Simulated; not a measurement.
# Zr: response to strain

Zr is deformed so: zz strain of -1 %. What stress and forces result, by LAPW, PAW and all-electron datasets made for the crystal?

Program: an electronic-structure code. Level of theory: DFT LDA, scalar-relativistic. These are calculated values, not measurements.

### Step 1. Starting point

It takes space group Im-3m (No. 229, cubic). Conventional cell: a = 3.620 Å, b = 3.620 Å, c = 3.620 Å, α = 90.00°, β = 90.00°, γ = 90.00°. Zr (site symmetry m-3m) is surrounded by 8 Zr at 3.14 Å.

Coordinates:

```
Zr
1.0
    -1.81000    1.81000    1.81000
     1.81000   -1.81000    1.81000
     1.81000    1.81000   -1.81000
Zr
1
Direct
  0.00000 0.00000 0.00000
```

### Step 2. The deformed structure

Space group Im-3m before, I4/mmm after.

### Step 3. Full-potential LAPW

Contents of input.yaml:

```yaml
crystal:
  lattice:
    - [-1.81, 1.81, 1.7919]
    - [1.81, -1.81, 1.7919]
    - [1.81, 1.81, -1.7919]
  atoms:
    - { symbol: Zr, position: [0.0, 0.0, 0.0] }
kpoints:
  mp_grid: { grid: [16, 16, 16] }
  band_path:
    path:
      - [0.0, 0.0, 0.0]
      - [0.0, 0.0, 0.5]
      - [-0.5, 0.5, 0.5]
      - [0.0, 0.0, 0.0]
      - [0.495025, 0.495025, -0.495025]
      - [-0.495025, 0.504975, 0.495025]
      - [-0.5, 0.5, 0.5]
      - [0.0, 0.0, 0.5]
      - [0.25, 0.25, 0.25]
    npoints: 5
scf:
  occupations: { method: fermi_dirac, width: 0.03 }
hamiltonian:
  xc: lda
  pseudopotentials: { kind: all_electron, lapw: { basis_error: 0.0005 } }
output:
  forces: true
  stress: true
  eigenvalues: true
```

Run with:

```bash
$ dft run input.yaml --threads 1 --pin off --max-ram 3072MiB --backend cpu --events-out ev --progress --plain --runs-dir out
```

The log of the run, shortened:

```text
LAPW: plane waves up to 7.108 Å⁻¹, error target 5.0e-4 eV per atom; small_component_spin mean_spin; Zr in spheres of 1.562 Å, 28 of its electrons in bands, Dirac shells []
[...]
Pseudopotentials: kind: all_electron
Pseudopotential: Zr, LAPW, valence charge 28, Koelling and Harmon's equation, gaussian nucleus
Functional definition: SPW92
[...]
Crystal: 1 atoms, lattice volume = 23.482 Å³
Basis set: ecut = 192.47105364346197 eV, 141 PW (Γ), exchange–correlation at level 2
Bands: 18, of which v1, the nominal top of the filled ones, is band 14 counted from 1 (13 counted from 0)
Symmetry: 16 space group operations
Space group: I4/mmm (ITA 139), of the structure as read, at distance tolerance 2.9e-5 Å
k-points: 349 of 4096
[...]
SCF iter   1: F=—  HF=-97820.822626 eV  |F-HF|=—  |Δ(HF+E_count)|=         —  Δρ=1.30e-2  dr2=3.52e-2  ethr=1.24e-4  ⟨swp⟩=3.0  Hψ=40716  notcnv=0
[...]
SCF iter   7: F=-97820.755475 eV  HF=-97820.755475 eV  |F-HF|=1.31e-10  |Δ(HF+E_count)|=   6.80e-8  Δρ=8.66e-6  dr2=1.08e-8  ethr=5.78e-9  ⟨swp⟩=2.0  Hψ=18580  notcnv=0
[...]
NSCF: frozen V_eff on 41 k-points
SCF converged after 7 iterations
Free energy (F): -97820.755475 eV
[...]
E sigma→0 (E₀):  -97820.752366 eV
Entropy (-TS):   -0.006218 eV (-6.218 meV/atom)
Fermi energy:    15.068726 eV
[...]
--- Forces (eV/Å), atoms counted from 1 ---
  atom   1  Zr    -0.00000000     0.00000000     0.00000000
[...]
--- Stress (GPa, compression-positive) ---
       -8.773211       0.000000       0.000000
        0.000000      -8.773211       0.000000
        0.000000       0.000000      -9.018420
  P = ⅓ Tr σ = -8.8549 GPa (-88.549 kbar)
--- Band table (eV; the first three rows and the last of 349) ---
  k-point 0: bands = ["-295.6358", "-295.6347", "-295.6347", "-153.4469", "-153.4462", "-153.4434", "-153.4434", "-153.4423", "-33.2984", "-10.8653", "-10.8648", "-10.8648", "9.7207", "16.0842", "16.1806", "16.1806", "18.5456", "18.6777"]
[...]
```

Wall time 14 s (1 thread of Intel Xeon 6975P-C (Granite Rapids), shared host); peak memory 0.49 GiB.

In short: pressure -8.85 GPa; no gap.

### Step 4. Frozen-core PAW

Contents of input.yaml:

```yaml
crystal:
  lattice:
    - [-1.81, 1.81, 1.7919]
    - [1.81, -1.81, 1.7919]
    - [1.81, 1.81, -1.7919]
  atoms:
    - { symbol: Zr, position: [0.0, 0.0, 0.0] }
kpoints:
  mp_grid: { grid: [16, 16, 16] }
scf:
  occupations: { method: fermi_dirac, width: 0.03 }
hamiltonian:
  xc: lda
  pseudopotentials: { kind: paw }
output:
  forces: true
  stress: true
  eigenvalues: true
  efg: { contact_densities: true }
```

Run with:

```bash
$ dft run input.yaml --threads 1 --pin off --max-ram 3072MiB --backend cpu --events-out ev --progress --plain --runs-dir out
```

The log of the run, shortened:

```text
Zr: output.efg is read without spin–orbit coupling, which moves field gradients at and beside such atoms by some per cent and up to a factor of two; PAW files take it under magnetization.noncollinear and magnetization.spin_orbit
[...]
Pseudopotentials: kind: paw
Pseudopotential: Zr, paw, valence charge 12, recommended cutoff 420 eV (normal)
Functional definition: SPW92
[...]
Crystal: 1 atoms, lattice volume = 23.482 Å³
Basis set: ecut = 420 eV, 457 PW (Γ)
Bands: 10, of which v1, the nominal top of the filled ones, is band 6 counted from 1 (5 counted from 0)
Symmetry: 16 space group operations
Space group: I4/mmm (ITA 139), of the structure as read, at distance tolerance 2.9e-5 Å
k-points: 349 of 4096
[...]
SCF iter   1: F=—  HF=-4077.350239 eV  |F-HF|=—  |Δ(HF+E_count)|=         —  Δρ=5.61e-3  dr2=4.54e-3  ethr=1.77e-3  ⟨swp⟩=5.1  Hψ=19748  notcnv=0
[...]
SCF converged after 6 iterations
Free energy (F): -4077.349220 eV
[...]
E sigma→0 (E₀):  -4077.346110 eV
Entropy (-TS):   -0.006221 eV (-6.221 meV/atom)
Fermi energy:    13.313294 eV
[...]
--- Forces (eV/Å), atoms counted from 1 ---
  atom   1  Zr    -0.00000000     0.00000000    -0.00000000
[...]
--- Stress (GPa, compression-positive) ---
       -8.794121       0.000000       0.000000
        0.000000      -8.794121      -0.000000
       -0.000000      -0.000000      -9.040141
  P = ⅓ Tr σ = -8.8761 GPa (-88.761 kbar)
--- PAW observables at the nuclei: V_zz in 10²¹ V/m², potentials from the cell's mean, atoms counted from 1 ---
  atom   1  Zr V_zz =    +0.088961   η = 0.0000   by run symmetry: allowed
            electrostatic potential = -5928.321983 V   contact ρ = 488390.189004 e/Å³
--- Band table (eV; the first three rows and the last of 349) ---
  k-point 0: bands = ["-35.0616", "-12.6270", "-12.6265", "-12.6265", "7.9653", "14.3289", "14.4252", "14.4252", "16.7894", "16.9215"]
[...]
```

Run time: 2.8 s. Hardware: 1 thread of Intel Xeon 6975P-C (Granite Rapids), shared host; peak memory 0.43 GiB.

Result: pressure -8.88 GPa; no gap; Vzz Zr 0.09 (η = 0.00) (10²¹ V/m²).

### Step 5. All-electron PAW on datasets made for the crystal

Edit input.yaml of step 4 so:

```diff
@@ -13,3 +13,3 @@
   xc: lda
-  pseudopotentials: { kind: paw }
+  pseudopotentials: { kind: all_electron, datasets: crystal }
 output:
```

Run with:

```bash
$ dft run input.yaml --threads 1 --pin off --max-ram 3072MiB --backend cpu --events-out ev --progress --plain --runs-dir out
```

The log of the run, shortened:

```text
[...]
band count auto-derived: 11 (N_el = 12.0; filled up to band 6; 10 by the electrons, moments and atoms)
Zr: output.efg is read without spin–orbit coupling, which moves field gradients at and beside such atoms by some per cent and up to a factor of two; PAW files take it under magnetization.noncollinear and magnetization.spin_orbit
[...]
Pseudopotentials: kind: all_electron
Pseudopotential: Zr, paw, valence charge 12, recommended cutoff 240 eV (normal), Koelling and Harmon's equation, gaussian nucleus
Functional definition: SPW92
[...]
Crystal: 1 atoms, lattice volume = 23.482 Å³
Basis set: ecut = 240 eV, 201 PW (Γ)
Bands: 11, of which v1, the nominal top of the filled ones, is band 6 counted from 1 (5 counted from 0)
Symmetry: 16 space group operations
Space group: I4/mmm (ITA 139), of the structure as read, at distance tolerance 2.9e-5 Å
k-points: 349 of 4096
[...]
In the spheres:  the bands' charges fall short by 2.3e-6 e at most (sound up to 1e-3)
Fermi energy:    15.068771 eV
[...]
  The terms above E_closure are by the made datasets' own strengths, without shells solved beside the bands.
--- Forces (eV/Å), atoms counted from 1 ---
  atom   1  Zr    -0.00000000     0.00000000     0.00000000
[...]
--- Stress (GPa, compression-positive) ---
       -8.773130      -0.000000       0.000000
       -0.000000      -8.773130      -0.000000
       -0.000000       0.000000      -9.018448
  P = ⅓ Tr σ = -8.8549 GPa (-88.549 kbar)
--- PAW observables at the nuclei: V_zz in 10²¹ V/m², potentials from the cell's mean, atoms counted from 1 ---
  atom   1  Zr V_zz =    +0.088260   η = 0.0000   by run symmetry: allowed
            electrostatic potential = -5924.248533 V   contact ρ = 488447.100792 e/Å³
--- Band table (eV; the first three rows and the last of 349) ---
  k-point 0: bands = ["-33.2982", "-10.8651", "-10.8647", "-10.8647", "9.7207", "16.0843", "16.1806", "16.1806", "18.5457"]
[...]
```

Wall time 7.8 s (1 thread of Intel Xeon 6975P-C (Granite Rapids), shared host); peak memory 0.46 GiB.

Read from it: pressure -8.85 GPa; no gap; Vzz Zr 0.09 (η = 0.00) (10²¹ V/m²).

### Step 6. Side by side

Stress (GPa, compression positive):

| method | xx | yy | zz | yz | xz | xy |
| --- | --- | --- | --- | --- | --- | --- |
| LAPW | -8.77 | -8.77 | -9.02 | 0.00 | 0.00 | 0.00 |
| PAW | -8.79 | -8.79 | -9.04 | 0.00 | 0.00 | 0.00 |
| crystal datasets | -8.77 | -8.77 | -9.02 | 0.00 | 0.00 | 0.00 |

```
          method  pressure (GPa)  Vzz Zr (10²¹ V/m²)  SCF cycles, all passes
            LAPW           -8.85                   –                       7
             PAW           -8.88                0.09                       6
crystal datasets           -8.85                0.09                       6
```

### Step 7. Outcome

| quantity | value |
| --- | --- |
| pressure | LAPW -8.85, PAW -8.88, crystal datasets -8.85 GPa |
| largest shear or deviatoric stress (LAPW) | 0.16 GPa |

**Reading.** The largest part of the stress beyond the pressure is 0.16 GPa in size, in the zz component. No run of the undeformed cell stands beside it, so the pressure holds what the given cell had before the change. PAW: stress within 0.02 GPa of LAPW. Crystal datasets: stress within 0.01 GPa of LAPW.
